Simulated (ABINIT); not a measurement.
MgSi:

```
Si Mg
1.0
     2.90839    0.00000    0.00000
     0.00000    2.90839    0.00000
     0.00000    0.00000    4.10343
Si Mg
1 1
Direct
  0.50000 0.50000 0.50000
  0.00000 0.00000 0.00000
```

The cell comes from a database or a generator and needn't be the stable form of this composition.

- Program: ABINIT 10.8.3 (patched build)
- Task: single point
- Functional: PBE
- Potentials or basis: JTH PAW PBE v2.0
- Cutoff: 517 eV
- k mesh: 9 × 9 × 7
- Occupations: fermi-dirac, width 0.05 eV
- Spin: no spin polarisation

On this cell: pressure -0.1 GPa; largest force under 0.003 eV/Å; band gap on the k mesh none (metal or under the smearing width).

The same run follows on a disturbed copy (atoms moved at random, drawn with an rms of 0.05 Å):

```
Si Mg
1.0
     2.90839    0.00000    0.00000
     0.00000    2.90839    0.00000
     0.00000    0.00000    4.10343
Si Mg
1 1
Direct
  0.50647 0.48044 0.48810
  0.99561 0.00805 0.00308
```

Q: What does the disturbed cell give?

A: The energy (extrapolated to zero smearing) moves by +6.8 meV/atom; pressure 0.1 GPa; largest force 0.278 eV/Å; band gap on the k mesh none (metal or under the smearing width).

Forces in eV/Å, atoms in the order of the input:
```
Si  -0.057  0.141  0.233
Mg   0.057 -0.141 -0.233
```

Stress tensor (GPa, compression positive):
```
 2.21 -0.07 -0.11
-0.07  2.18  0.27
-0.11  0.27 -4.12
```

Of two timed runs behind this (PBE single point; inputs of 2 atoms), the shorter took 43 s of wall time and the longer 2.1 min, on one thread of Intel Xeon Platinum 8488C (Sapphire Rapids). Launch command: `abinit run.abi > log 2>&1`. The hosts were shared with other jobs, which can slow a run.
